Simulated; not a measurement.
# Kr²⁺ in [Ar] 3d10 4s2 4p4: an all-electron calculation

Wanted: eigenvalues, radial structure and energy terms of the krypton ion Kr2+.

Method: scalar-relativistic Kohn-Sham, PW91, spin-unpolarised, spherical densities, point nucleus. Code: a radial shooting solver on a logarithmic mesh, Libxc functionals.

### 1 What is computed

* element: krypton (Z = 36)
* charge: +2
* electrons: 34
* configuration: [Ar] 3d10 4s2 4p4

Outer shells as boxes (Hund's rule):

Kr²⁺
```
[Ar] core
3d [↑↓][↑↓][↑↓][↑↓][↑↓]
4s [↑↓]
4p [↑↓][↑ ][↑ ]
```

### 2 Self-consistent calculation

Settings of this run:

```text
Z 36
configuration [Ar] 3d10 4s2 4p4 5s0 4d0
relativity scalar-relativistic
functional pw91,pw91
spin unpolarised
nucleus point
c 137.035999084
```

Command:

```
$ python run_ks.py task.json out
```

The same process makes all the runs of this session.

**Question.** What will this run give?

The runs gave:

```
                        quantity                value
                    total energy  -2789.37524 hartree
exchange-correlation share of it               3.45 %
                            −T/E               1.0229
          highest occupied level       4p, -31.053 eV
    most extended occupied level  4p, <r> = 1.74 bohr
 radius at density 0.001 e/bohr³            3.48 bohr
    maxima of the radial density                    3
         ionisation energy, NIST      35.84 (exp.) eV
```

What this shows: The radial density shows 3 maxima for 4 occupied principal shells; where shells overlap, one shows as a shoulder or not at all. −T/E is 1.023: with relativity the kinetic term as defined here no longer equals −E. Minus the highest eigenvalue, 31.053 eV, is 87 % of the tabulated ionisation energy (35.84 eV); the potential of a semilocal functional falls off too fast, so its top eigenvalue is too shallow. Spin polarisation and multiplet splitting are left out.

**Sources of the measured values.**

From NIST: ionisation energy of Kr²⁺ 35.838 ± 0.02 eV.

Time and hardware: the run behind this took 0.1 s of wall time on one thread (processor not recorded).
